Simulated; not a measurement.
# C₃H₃F₅: single points with varied inputs, part 2 of 2

Gaussian basis; the settings change from run to run. The steps go on from the part before.

## 7. revPBE/pcseg-2

Set apart from the defaults: atoms shaken by 0.15 Å, finite nuclei, D3(BJ) with three-body dispersion.

in.yaml

```yaml
crystal:
  periodic: [false, false, false]
  atoms:
    - {symbol: F, position_ang: [-1.340620, -0.259915, -1.758781]}
    - {symbol: C, position_ang: [-1.172633, 0.286073, -0.708092]}
    - {symbol: F, position_ang: [-2.207279, -0.071284, 0.054191]}
    - {symbol: C, position_ang: [0.305163, -0.364609, -0.215988]}
    - {symbol: C, position_ang: [0.392872, -0.334028, 1.098527]}
    - {symbol: F, position_ang: [1.140952, 1.375337, 0.810427]}
    - {symbol: F, position_ang: [1.961939, -0.671276, 1.032439]}
    - {symbol: F, position_ang: [0.225066, -0.235215, 2.058839]}
    - {symbol: H, position_ang: [-0.844542, 1.302953, -0.559799]}
    - {symbol: H, position_ang: [-0.042554, -1.298404, -0.459219]}
    - {symbol: H, position_ang: [1.021227, -0.220989, -1.177150]}
basis:
  gaussian: {orbitals: pcseg-2, nuclear_model: gaussian}
hamiltonian: {xc: {name: revPBE}, dispersion: d3bjatm}
output: {forces: true}
```

The run is started by

```sh
$ dft run in.yaml --threads 4 --pin off --events-out ev --progress --plain --max-ram 11315MiB
```

The log of the run, cut to the lines that bear on the results:

```text
Functional definition: revPBE
  name "revPBE"
  cite "Zhang & Yang, Phys. Rev. Lett. 80, 890 (1998) doi:10.1103/PhysRevLett.80.890"
  cite "Perdew, Burke & Ernzerhof, Phys. Rev. Lett. 77, 3865 (1996) doi:10.1103/PhysRevLett.77.3865"
[...]
1411 factors; their error is unknown
[...]
mean field -16734.37567027 eV, -614.9769629154 hartree, gradient 3.2e-5 eV, S^2 0.000000; 0 other end points of the search recorded, 0 dependent functions left out
[...]
reference -16734.37572027 eV, -614.9769647526 hartree; 33, 33 occupied and 249, 249 virtual orbitals, 1411 factors
Total energy: -16734.91871027 eV, -614.9969192671 hartree
Atom 0 at    -1.340620    -0.259915    -1.758781 Å, force    -1.723848    -2.818271    -9.838487 eV/Å
Atom 1 at    -1.172633     0.286073    -0.708092 Å, force     4.760369     2.451075     7.244243 eV/Å
Atom 2 at    -2.207279    -0.071284     0.054191 Å, force    -1.434063    -0.044670     2.307743 eV/Å
Atom 3 at     0.305163    -0.364609    -0.215988 Å, force    -4.587806    -0.175431    -7.553809 eV/Å
Atom 4 at     0.392872    -0.334028     1.098527 Å, force    17.598005     0.613630   -35.648997 eV/Å
Atom 5 at     1.140952     1.375337     0.810427 Å, force    -1.275478     1.030154     0.267075 eV/Å
Atom 6 at     1.961939    -0.671276     1.032439 Å, force     0.137204    -2.124531     0.830164 eV/Å
Atom 7 at     0.225066    -0.235215     2.058839 Å, force   -10.941924     2.720001    40.870647 eV/Å
Atom 8 at    -0.844542     1.302953    -0.559799 Å, force    -1.044732     1.424665    -0.836759 eV/Å
Atom 9 at    -0.042554    -1.298404    -0.459219 Å, force    -0.827576    -3.599250    -0.649697 eV/Å
Atom 10 at     1.021227    -0.220989    -1.177150 Å, force    -0.660151     0.522628     3.007877 eV/Å
Dipole moment:    -0.761919    -0.539896    -0.071732 e Å
```

Wall time 4.2 s (4 threads of Intel Xeon Platinum 8375C at 2.90GHz, shared host).

Largest force 42.397 eV/Å, dipole 4.50 D.

## 8. HSE06/def2-TZVPP

Options: density fitting with def2-universal-jkfit, D3(BJ) dispersion, high accuracy.

in.yaml

```yaml
crystal:
  periodic: [false, false, false]
  atoms:
    - {symbol: F, position_ang: [-1.473643, -0.023206, -1.897242]}
    - {symbol: C, position_ang: [-1.035855, 0.340938, -0.665889]}
    - {symbol: F, position_ang: [-2.022969, 0.060174, 0.215045]}
    - {symbol: C, position_ang: [0.207665, -0.454420, -0.346135]}
    - {symbol: C, position_ang: [0.922016, 0.002122, 0.900629]}
    - {symbol: F, position_ang: [1.239101, 1.304673, 0.831345]}
    - {symbol: F, position_ang: [2.063224, -0.677916, 1.059084]}
    - {symbol: F, position_ang: [0.194612, -0.171700, 2.004538]}
    - {symbol: H, position_ang: [-0.876732, 1.423242, -0.666400]}
    - {symbol: H, position_ang: [-0.058000, -1.507021, -0.236110]}
    - {symbol: H, position_ang: [0.905984, -0.353888, -1.178266]}
basis:
  gaussian: {orbitals: def2-TZVPP, fitting: {mean_field: def2-universal-jkfit}}
hamiltonian: {xc: {name: HSE06}, dispersion: d3bj}
accuracy: high
output: {forces: true}
```

Launched as before.

The log of the run, cut to the lines that bear on the results:

```text
Functional definition: HSE06
  name "HSE06"
  cite "Heyd, Scuseria & Ernzerhof, J. Chem. Phys. 118, 8207 (2003) doi:10.1063/1.1564060"
  cite "Krukau, Vydrov, Izmaylov & Scuseria, J. Chem. Phys. 125, 224106 (2006) doi:10.1063/1.2404663"
  cite "Heyd & Scuseria, J. Chem. Phys. 120, 7274 (2004) doi:10.1063/1.1668634"
  cite "Ernzerhof & Perdew, J. Chem. Phys. 109, 3313 (1998) doi:10.1063/1.476928"
  cite "Perdew, Burke & Ernzerhof, Phys. Rev. Lett. 77, 3865 (1996) doi:10.1103/PhysRevLett.77.3865"
  parent pbe
[...]
  # The whole range is PBE's own exchange, as in plane waves. The composition of these papers is wPBEh.
[...]
664 factors; integrals over basis functions are off by at most 1.6e0 eV
664 factors; integrals over basis functions are off by at most 2.7e-10 eV
[...]
Atom 1 at    -1.035855     0.340938    -0.665889 Å, force    -0.012108     0.028093    -0.006078 eV/Å
Atom 2 at    -2.022969     0.060174     0.215045 Å, force     0.000908     0.003353    -0.005567 eV/Å
Atom 3 at     0.207665    -0.454420    -0.346135 Å, force     0.012049    -0.023706    -0.019777 eV/Å
Atom 4 at     0.922016     0.002122     0.900629 Å, force     0.006776     0.000026     0.008246 eV/Å
Atom 5 at     1.239101     1.304673     0.831345 Å, force     0.003292     0.001937     0.000668 eV/Å
Atom 6 at     2.063224    -0.677916     1.059084 Å, force     0.000484     0.000051     0.000631 eV/Å
Atom 7 at     0.194612    -0.171700     2.004538 Å, force     0.000924     0.000286     0.003555 eV/Å
Atom 8 at    -0.876732     1.423242    -0.666400 Å, force    -0.005887    -0.032572     0.000455 eV/Å
Atom 9 at    -0.058000    -1.507021    -0.236110 Å, force     0.007192     0.023503    -0.004429 eV/Å
Atom 10 at     0.905984    -0.353888    -1.178266 Å, force    -0.014754    -0.004268     0.017602 eV/Å
Dipole moment:     0.163337    -0.012318    -0.247945 e Å
```

It took 12 s on 4 threads of Intel Xeon Platinum 8375C at 2.90GHz, shared host; peak memory 0.94 GiB.

Largest force 0.033 eV/Å, dipole 1.43 D.

## 9. HF/def2-TZVPD

This run has charge -1, multiplicity 2, restricted open-shell orbitals, density fitting with cc-pVTZ-jkfit, a point charge of 0.50 e beside it.

in.yaml, as its differences from that of step 8:

```diff
@@ -15,5 +15,6 @@
 basis:
-  gaussian: {orbitals: def2-TZVPP, fitting: {mean_field: def2-universal-jkfit}}
-hamiltonian: {xc: {name: HSE06}, dispersion: d3bj}
-accuracy: high
+  gaussian: {orbitals: def2-TZVPD, fitting: {mean_field: cc-pVTZ-jkfit}, point_charges: [{charge: 0.50, position_ang: [6.679, 0.619, -0.135]}]}
+total_charge: -1
+magnetization: {spin_polarized: false, initial_magnetization: 1}
+hamiltonian: {xc: {name: HF}}
 output: {forces: true}
```

The command is unchanged.

The log of the run, cut to the lines that bear on the results:

```text
Functional definition: HF
  name "HF"
  cite "Fock, Z. Phys. 61, 126 (1930) doi:10.1007/BF01340294"
  parent pbe
[...]
722 factors; integrals over basis functions are off by at most 8.3e-1 eV
[...]
mean field -16675.89459013 eV, -612.8278228600 hartree, gradient 2.3e-5 eV, S^2 0.750000; 2 other end points of the search recorded, 0 dependent functions left out
[...]
reference -16675.89459013 eV, -612.8278228600 hartree; 34, 33 occupied and 304, 305 virtual orbitals, 722 factors
Total energy: -16675.89459013 eV, -612.8278228600 hartree
Atom 0 at    -1.473643    -0.023206    -1.897242 Å, force     0.069823     0.199626     0.760125 eV/Å
Atom 1 at    -1.035855     0.340938    -0.665889 Å, force    -0.219995     0.176409    -0.073647 eV/Å
Atom 2 at    -2.022969     0.060174     0.215045 Å, force     0.332404     0.153027    -0.602391 eV/Å
Atom 3 at     0.207665    -0.454420    -0.346135 Å, force    -0.005098    -0.195539    -0.265874 eV/Å
Atom 4 at     0.922016     0.002122     0.900629 Å, force     1.788828     0.027553     0.560554 eV/Å
Atom 5 at     1.239101     1.304673     0.831345 Å, force    -0.448640    -1.121672     0.161160 eV/Å
Atom 6 at     2.063224    -0.677916     1.059084 Å, force    -1.264381     0.950697    -0.256170 eV/Å
Atom 7 at     0.194612    -0.171700     2.004538 Å, force     0.395813     0.197142    -0.675578 eV/Å
Atom 8 at    -0.876732     1.423242    -0.666400 Å, force    -0.156754    -0.572241    -0.023162 eV/Å
Atom 9 at    -0.058000    -1.507021    -0.236110 Å, force     0.109130     0.325360    -0.004493 eV/Å
Atom 10 at     0.905984    -0.353888    -1.178266 Å, force    -0.166323    -0.034959     0.326561 eV/Å
Dipole moment:    -2.821642     0.198823    -0.232410 e Å
```

Run time: 41 s. Hardware: 4 threads of Intel Xeon Platinum 8375C at 2.90GHz, shared host; peak memory 0.8 GiB.

Largest force 1.875 eV/Å.

## 10. CAM-B3LYP/def2-mTZVPP

This run has multiplicity 3, coordinates scaled by 1.12, the search for lower states set to off.

in.yaml

```yaml
crystal:
  periodic: [false, false, false]
  atoms:
    - {symbol: F, position_ang: [-1.650480, -0.025990, -2.124911]}
    - {symbol: C, position_ang: [-1.160158, 0.381850, -0.745795]}
    - {symbol: F, position_ang: [-2.265725, 0.067395, 0.240850]}
    - {symbol: C, position_ang: [0.232585, -0.508950, -0.387672]}
    - {symbol: C, position_ang: [1.032658, 0.002377, 1.008704]}
    - {symbol: F, position_ang: [1.387793, 1.461234, 0.931106]}
    - {symbol: F, position_ang: [2.310811, -0.759266, 1.186174]}
    - {symbol: F, position_ang: [0.217965, -0.192304, 2.245083]}
    - {symbol: H, position_ang: [-0.981940, 1.594031, -0.746368]}
    - {symbol: H, position_ang: [-0.064960, -1.687863, -0.264443]}
    - {symbol: H, position_ang: [1.014702, -0.396355, -1.319658]}
basis:
  gaussian: {orbitals: def2-mTZVPP}
magnetization: {spin_polarized: true, initial_magnetization: 2}
hamiltonian: {xc: {name: CAM-B3LYP}}
scf: {lower_state_search: off}
```

The command is unchanged.

The log of the run, cut to the lines that bear on the results:

```text
Functional definition: CAM-B3LYP
  name "CAM-B3LYP"
  cite "Yanai, Tew & Handy, Chem. Phys. Lett. 393, 51 (2004) doi:10.1016/j.cplett.2004.06.011"
  cite "Iikura, Tsuneda, Yanai & Hirao, J. Chem. Phys. 115, 3540 (2001) doi:10.1063/1.1383587"
  cite "Becke, Phys. Rev. A 38, 3098 (1988) doi:10.1103/PhysRevA.38.3098"
  cite "Lee, Yang & Parr, Phys. Rev. B 37, 785 (1988) doi:10.1103/PhysRevB.37.785"
  cite "Vosko, Wilk & Nusair, Can. J. Phys. 58, 1200 (1980) doi:10.1139/p80-159"
[...]
  # Exact exchange under (alpha + beta erf(omega r))/r, Becke's under what is left of 1/r.
[...]
1486 factors; their error is unknown
421 factors; integrals over basis functions are off by at most 1.2e-5 eV
[...]
mean field -16735.32818920 eV, -615.0119673404 hartree, gradient 7.4e-6 eV, S^2 2.007592; 0 other end points of the search recorded, 0 dependent functions left out
reference -16735.32829615 eV, -615.0119712706 hartree; 34, 32 occupied and 158, 160 virtual orbitals, 1486 factors
Total energy: -16735.32829615 eV, -615.0119712706 hartree
Checks for a lower state left out: stability, starts, cluster_reference, orbital_swaps, neighbouring_geometries, increment
```

Wall time 5.5 s (4 threads of Intel Xeon Platinum 8375C at 2.90GHz, shared host); peak memory 0.74 GiB.

⟨S²⟩ 2.008.

## 11. All runs side by side

```tsv
level	charge	multiplicity	geometry	functions	energy (eV)	time
BLYP/cc-pVTZ-DK	0	1	relaxed	282	-16762.456	2.1 s
CCSD/6-31G*	1	2	relaxed	126	-16702.207	6.5 min
revPBE0/6-31++G**	0	1	relaxed	170	-16737.885	1.9 s
wB97M-V/ANO-RCC-VTZP	0	1	relaxed	282	-16761.375	5.8 min
SVWN5/STO-3G	0	1	relaxed	43	-16390.444	0.9 s
revPBE/pcseg-2	0	1	shaken	282	-16734.919	4.2 s
HSE06/def2-TZVPP	0	1	relaxed	290	-16734.988	12 s
HF/def2-TZVPD	-1	2	relaxed, point charge	338	-16675.895	41 s
CAM-B3LYP/def2-mTZVPP	0	3	scaled	192	-16735.328	5.5 s
```

## 12. What came out

What follows sums up all 2 parts.

| quantity | value |
| --- | --- |
| runs | 9 |
| quickest | SVWN5/STO-3G, 0.9 s |
| slowest | CCSD/6-31G*, 6.5 min |
| spread of total energies, same state and geometry | 372.0 eV |
| dipole, same state and geometry | 0.68 to 1.47 D |

**Reading.** Run time spans a factor of 435, from SVWN5/STO-3G to CCSD/6-31G*. The jobs differ in tasks and options as well as level. Total energies at one charge and spin differ by 372 eV between levels, so only differences within one level mean anything. At the PBE0-D4/def2-TZVP geometry and in the same state, the sound runs without point charges leave forces up to 3.87 eV/Å (SVWN5/STO-3G), against 42.4 eV/Å where the atoms were moved. At that geometry and state the dipole changes by 115 % between the lowest and highest value.
